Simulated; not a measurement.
**Al3Cu2: how settings move the results**

The task, for Al3Cu2: test the smearing width on a coarse mesh, then sweep the level of the exchange-correlation grid.

Computed with an electronic-structure code (DFT r2SCAN, scalar-relativistic, plane waves, PAW, unless a step's input says otherwise).

### Step 1. The starting structure

The structure is trigonal, space group P-3m1 (No. 164). The conventional cell has a = 4.092 Å, b = 4.092 Å, c = 4.993 Å, α = 90.00°, β = 90.00°, γ = 120.00°. Al (site symmetry -3m) has 6 Cu at 2.49 Å as nearest neighbours. Al (site symmetry 3m) has 5 Cu at 2.44 to 2.55 Å and 3 Al at 2.80 Å as nearest neighbours. Cu (site symmetry 3m) is surrounded by 8 Al at 2.44 to 2.55 Å.

Structure file:

```
Al Cu
1.0
     4.09195    0.00000    0.00000
    -2.04598    3.54373    0.00000
     0.00000    0.00000    4.99278
Al Cu
3 2
Cartesian
  0.0000 0.0000 0.0000
  0.0000 2.3625 1.7471
  2.0460 1.1812 3.2457
  0.0000 2.3625 4.1915
  2.0460 1.1812 0.8013
```

The structure comes from the Materials Project (structure only); it is used as listed.

### Step 2. The base input

File input.yaml:

```yaml
crystal:
  lattice:
    - [4.0919516368, 0.0, 0.0]
    - [-2.0459758184, 3.5437340685, 0.0]
    - [0.0, 0.0, 4.9927787]
  atoms:
    - { symbol: Al, position: [0.0, 0.0, 0.0] }
    - { symbol: Al, position: [0.33333333, 0.66666667, 0.34992535] }
    - { symbol: Al, position: [0.66666667, 0.33333333, 0.65007465] }
    - { symbol: Cu, position: [0.33333333, 0.66666667, 0.83951213] }
    - { symbol: Cu, position: [0.66666667, 0.33333333, 0.16048787] }
basis:
  ecutwfc: 500
kpoints:
  mp_grid: { grid: [12, 12, 8] }
hamiltonian:
  xc: r2scan
scf:
  occupations: { method: gaussian, width: 0.1 }
output:
  forces: true
  stress: true
  eigenvalues: true
  populations: true
  write_density: true
  write_potential: true
  elf: true
  volumetric_format: npy
```

Its results, from an earlier run: -2976.9344 eV/atom at zero smearing, pressure 0.50 GPa, largest force 0.017 eV/Å, no gap on the mesh, in 9 SCF cycles and 86 s.

### Step 3. Smearing width on a coarse mesh set to Gaussian 0.01 eV

File input.yaml:

```yaml
crystal:
  lattice:
    - [4.0919516368, 0.0, 0.0]
    - [-2.0459758184, 3.5437340685, 0.0]
    - [0.0, 0.0, 4.9927787]
  atoms:
    - { symbol: Al, position: [0.0, 0.0, 0.0] }
    - { symbol: Al, position: [0.3333333333, 0.6666666667, 0.34992535] }
    - { symbol: Al, position: [0.6666666667, 0.3333333333, 0.65007465] }
    - { symbol: Cu, position: [0.3333333333, 0.6666666667, 0.83951213] }
    - { symbol: Cu, position: [0.6666666667, 0.3333333333, 0.16048787] }
basis:
  ecutwfc: 500
kpoints:
  mp_grid: { grid: [6, 6, 4] }
hamiltonian:
  xc: r2scan
scf:
  occupations: { method: gaussian, width: 0.01 }
output:
  forces: true
  stress: true
  eigenvalues: true
```

Started as:

```bash
dft run input.yaml --threads 1 --pin off --max-ram 2560MiB --backend cpu --events-out ev --progress --plain --runs-dir out
```

Log, cut to the lines that bear on the results:

```text
Warning: RAYON_NUM_THREADS=1 ignored (pool sized by the plan → 1); use --threads N
[...]
Pseudopotentials: kind: paw
Pseudopotential: Al, paw, valence charge 3, recommended cutoff 500 eV (meta_gga), Al.paw
Pseudopotential: Cu, paw, valence charge 19, recommended cutoff 500 eV (meta_gga), Cu.paw
Functional definition: r2SCAN
[...]
Crystal: 5 atoms, lattice volume = 72.399 Å³
Basis set: ecut = 500 eV, 1861 PW (Γ), exchange–correlation on 120×120×160 points (64 copies of the dense FFT grid, shifted against one another)
Bands: 29, of which v1, the nominal top of the filled ones, is band 24 counted from 1 (23 counted from 0)
Symmetry: 12 space group operations
Space group: P-3m1 (ITA 164), of the structure as read, at distance tolerance 4.2e-5 Å
k-points: 24 of 144
[...]
SCF iter   1: F=—  HF=-14884.656004 eV  |F-HF|=—  |Δ(HF+E_count)|=         —  Δρ=2.38e-2  dr2=2.78e-1  dr2_τ=1.84e-2  ethr=1.77e-3  ⟨swp⟩=7.0  Hψ=3258  notcnv=0
[...]
SCF iter   8: F=-14884.650897 eV  HF=-14884.650897 eV  |F-HF|=5.72e-9  |Δ(HF+E_count)|=   1.44e-7  Δρ=3.86e-6  dr2=8.05e-9  dr2_τ=6.83e-11  ethr=2.13e-10  ⟨swp⟩=4.2  Hψ=2798  notcnv=0
[...]
SCF converged after 8 iterations
Free energy (F): -14884.650897 eV
[...]
E sigma→0 (E₀):  -14884.650666 eV
Entropy (-TS):   -0.000462 eV (-0.092 meV/atom)
Fermi energy:    11.300204 eV
[...]
--- Forces (eV/Å), atoms counted from 1 ---
  atom   1  Al     0.00000000    -0.00000000     0.00000000
  atom   2  Al     0.00000000    -0.00000000    -0.06506491
  atom   3  Al     0.00000000     0.00000000     0.06506491
  atom   4  Cu    -0.00000000    -0.00000000     0.02108853
  atom   5  Cu     0.00000000     0.00000000    -0.02108853
[...]
--- Stress (GPa, compression-positive) ---
       -0.137122       0.000000      -0.000000
        0.000000      -0.137122       0.000000
       -0.000000       0.000000       1.529744
  P = ⅓ Tr σ = 0.4185 GPa (4.185 kbar)
--- Band table (eV; the first three rows and the last of 24) ---
  k-point 0: bands = ["-106.9258", "-106.9245", "-62.7310", "-62.7267", "-62.7267", "-62.7249", "-62.7199", "-62.7199", "-0.5690", "4.5774", "5.1451", "5.7735", "5.7735", "6.1403", "6.1403", "6.6638", "6.6638", "7.0451", "7.0451", "7.5265", "7.5366", "11.0845", "11.0845", "12.7261", [...]
[...]
```

It took 12 s on 1 thread of Intel Xeon at 2.50GHz (Skylake/Cascade Lake), shared host; peak memory 0.54 GiB.

Read-out: -2976.9301 eV/atom at zero smearing, pressure 0.42 GPa, largest force 0.065 eV/Å and no gap on the mesh.

### Step 4. Smearing width on a coarse mesh: Gaussian 0.05 eV

Edit input.yaml of step 3 so:

```diff
@@ -18,3 +18,3 @@
 scf:
-  occupations: { method: gaussian, width: 0.01 }
+  occupations: { method: gaussian, width: 0.05 }
 output:
```

Started as:

```bash
dft run input.yaml --threads 1 --pin off --max-ram 2560MiB --backend cpu --events-out ev --progress --plain --runs-dir out
```

Log, cut to the lines that bear on the results:

```text
Warning: RAYON_NUM_THREADS=1 ignored (pool sized by the plan → 1); use --threads N
[...]
[... 4 set-up lines as earlier in the session ...]
[...]
Crystal: 5 atoms, lattice volume = 72.399 Å³
Basis set: ecut = 500 eV, 1861 PW (Γ), exchange–correlation on 120×120×160 points (64 copies of the dense FFT grid, shifted against one another)
Bands: 29, of which v1, the nominal top of the filled ones, is band 24 counted from 1 (23 counted from 0)
[... 2 set-up lines as earlier in the session ...]
k-points: 24 of 144
[...]
SCF iter   1: F=—  HF=-14884.658234 eV  |F-HF|=—  |Δ(HF+E_count)|=         —  Δρ=2.39e-2  dr2=2.79e-1  dr2_τ=1.84e-2  ethr=1.77e-3  ⟨swp⟩=6.5  Hψ=3182  notcnv=0
[...]
SCF iter   8: F=-14884.653249 eV  HF=-14884.653249 eV  |F-HF|=4.97e-9  |Δ(HF+E_count)|=   1.29e-7  Δρ=3.27e-6  dr2=5.16e-9  dr2_τ=5.33e-11  ethr=2.13e-10  ⟨swp⟩=7.6  Hψ=3237  notcnv=0
[...]
SCF converged after 8 iterations
Free energy (F): -14884.653249 eV
[...]
E sigma→0 (E₀):  -14884.651532 eV
Entropy (-TS):   -0.003434 eV (-0.687 meV/atom)
Fermi energy:    11.303389 eV
[...]
--- Forces (eV/Å), atoms counted from 1 ---
  atom   1  Al     0.00000000    -0.00000000     0.00000000
  atom   2  Al     0.00000000    -0.00000000    -0.06198531
  atom   3  Al     0.00000000     0.00000000     0.06198531
  atom   4  Cu     0.00000000    -0.00000000     0.02187352
  atom   5  Cu    -0.00000000     0.00000000    -0.02187352
[...]
--- Stress (GPa, compression-positive) ---
       -0.040158       0.000000      -0.000000
        0.000000      -0.040158       0.000000
       -0.000000       0.000000       1.310788
  P = ⅓ Tr σ = 0.4102 GPa (4.102 kbar)
--- Band table (eV; the first three rows and the last of 24) ---
[...]
```

Wall time 14 s (1 thread of Intel Xeon at 2.50GHz (Skylake/Cascade Lake), shared host); peak memory 0.54 GiB.

Result: -2976.9303 eV/atom at zero smearing, pressure 0.41 GPa, largest force 0.062 eV/Å and no gap on the mesh.

### Step 5. Smearing width on a coarse mesh set to Gaussian 0.2 eV

Edit input.yaml of step 4 so:

```diff
@@ -18,3 +18,3 @@
 scf:
-  occupations: { method: gaussian, width: 0.05 }
+  occupations: { method: gaussian, width: 0.2 }
 output:
```

Started as:

```bash
dft run input.yaml --threads 1 --pin off --max-ram 2560MiB --backend cpu --events-out ev --progress --plain --runs-dir out
```

Log, cut to the lines that bear on the results:

```text
Warning: RAYON_NUM_THREADS=1 ignored (pool sized by the plan → 1); use --threads N
[...]
[... 4 set-up lines as earlier in the session ...]
[...]
Crystal: 5 atoms, lattice volume = 72.399 Å³
Basis set: ecut = 500 eV, 1861 PW (Γ), exchange–correlation on 120×120×160 points (64 copies of the dense FFT grid, shifted against one another)
Bands: 29, of which v1, the nominal top of the filled ones, is band 24 counted from 1 (23 counted from 0)
[... 2 set-up lines as earlier in the session ...]
k-points: 24 of 144
[...]
SCF iter   1: F=—  HF=-14884.674761 eV  |F-HF|=—  |Δ(HF+E_count)|=         —  Δρ=2.41e-2  dr2=2.82e-1  dr2_τ=1.83e-2  ethr=1.77e-3  ⟨swp⟩=5.8  Hψ=3073  notcnv=0
[...]
SCF iter   8: F=-14884.668961 eV  HF=-14884.668961 eV  |F-HF|=5.96e-9  |Δ(HF+E_count)|=   9.29e-8  Δρ=6.88e-6  dr2=5.04e-8  dr2_τ=2.64e-10  ethr=2.13e-10  ⟨swp⟩=6.5  Hψ=3233  notcnv=0
[...]
SCF converged after 8 iterations
Free energy (F): -14884.668961 eV
[...]
E sigma→0 (E₀):  -14884.654467 eV
Entropy (-TS):   -0.028988 eV (-5.798 meV/atom)
Fermi energy:    11.296663 eV
[...]
--- Forces (eV/Å), atoms counted from 1 ---
  atom   1  Al     0.00000000     0.00000000     0.00000000
  atom   2  Al    -0.00000000    -0.00000000    -0.02768929
  atom   3  Al     0.00000000     0.00000000     0.02768929
  atom   4  Cu     0.00000000    -0.00000000     0.01801485
  atom   5  Cu     0.00000000     0.00000000    -0.01801485
[...]
--- Stress (GPa, compression-positive) ---
        0.200612       0.000000      -0.000000
        0.000000       0.200612       0.000000
       -0.000000       0.000000       1.081010
  P = ⅓ Tr σ = 0.4941 GPa (4.941 kbar)
--- Band table (eV; the first three rows and the last of 24) ---
[...]
```

Run time: 13 s. Hardware: 1 thread of Intel Xeon at 2.50GHz (Skylake/Cascade Lake), shared host; peak memory 0.54 GiB.

Read-out: -2976.9309 eV/atom at zero smearing, pressure 0.49 GPa, largest force 0.028 eV/Å and no gap on the mesh.

### Step 6. Smearing width on a coarse mesh: Gaussian 0.4 eV

Edit input.yaml of step 5 so:

```diff
@@ -18,3 +18,3 @@
 scf:
-  occupations: { method: gaussian, width: 0.2 }
+  occupations: { method: gaussian, width: 0.4 }
 output:
```

Started as:

```bash
dft run input.yaml --threads 1 --pin off --max-ram 2560MiB --backend cpu --events-out ev --progress --plain --runs-dir out
```

Log, cut to the lines that bear on the results:

```text
Warning: RAYON_NUM_THREADS=1 ignored (pool sized by the plan → 1); use --threads N
[...]
[... 4 set-up lines as earlier in the session ...]
[...]
Crystal: 5 atoms, lattice volume = 72.399 Å³
Basis set: ecut = 500 eV, 1861 PW (Γ), exchange–correlation on 120×120×160 points (64 copies of the dense FFT grid, shifted against one another)
Bands: 29, of which v1, the nominal top of the filled ones, is band 24 counted from 1 (23 counted from 0)
[... 2 set-up lines as earlier in the session ...]
k-points: 24 of 144
[...]
SCF iter   1: F=—  HF=-14884.714123 eV  |F-HF|=—  |Δ(HF+E_count)|=         —  Δρ=2.43e-2  dr2=2.85e-1  dr2_τ=1.83e-2  ethr=1.77e-3  ⟨swp⟩=5.6  Hψ=2991  notcnv=0
[...]
SCF iter   8: F=-14884.707056 eV  HF=-14884.707056 eV  |F-HF|=8.05e-9  |Δ(HF+E_count)|=   9.57e-8  Δρ=7.17e-6  dr2=5.66e-8  dr2_τ=2.91e-10  ethr=2.13e-10  ⟨swp⟩=4.8  Hψ=3011  notcnv=0
[...]
SCF converged after 8 iterations
Free energy (F): -14884.707056 eV
[...]
E sigma→0 (E₀):  -14884.660383 eV
Entropy (-TS):   -0.093347 eV (-18.669 meV/atom)
Fermi energy:    11.293861 eV
[...]
--- Forces (eV/Å), atoms counted from 1 ---
  atom   1  Al     0.00000000    -0.00000000     0.00000000
  atom   2  Al     0.00000000    -0.00000000    -0.00463679
  atom   3  Al     0.00000000     0.00000000     0.00463679
  atom   4  Cu     0.00000000    -0.00000000     0.02625942
  atom   5  Cu     0.00000000     0.00000000    -0.02625942
[...]
--- Stress (GPa, compression-positive) ---
        0.492599       0.000000      -0.000000
        0.000000       0.492599      -0.000000
       -0.000000      -0.000000       0.962343
  P = ⅓ Tr σ = 0.6492 GPa (6.492 kbar)
--- Band table (eV; the first three rows and the last of 24) ---
[...]
```

Run time: 15 s. Hardware: 1 thread of Intel Xeon at 2.50GHz (Skylake/Cascade Lake), shared host; peak memory 0.54 GiB.

Read-out: -2976.9321 eV/atom at zero smearing, pressure 0.65 GPa, largest force 0.026 eV/Å and no gap on the mesh.

### Step 7. What the smearing width on a coarse mesh changes

ΔE: energy per atom at zero smearing, less that of the base run (12×12×8 mesh through Γ, Gaussian smearing of 0.1 eV). Pressure is positive in compression.

```tsv
rule, width (eV)	ΔE (meV/atom)	ΔF, free energy (meV/atom)	pressure (GPa)	largest change of a force component (eV/Å)	SCF cycles	CPU time
Gaussian 0.01	4.24	4.79	0.42	0.067	8	12 s
Gaussian 0.05	4.06	4.32	0.41	0.064	8	14 s
Gaussian 0.1	3.83	3.52	0.42	0.050	8	13 s
Gaussian 0.2	3.48	1.17	0.49	0.030	8	13 s
Gaussian 0.4	2.29	-6.45	0.65	0.009	8	15 s
```

CPU times come from a shared host, so they are rough.

(Part 1 of 2 ends here.)
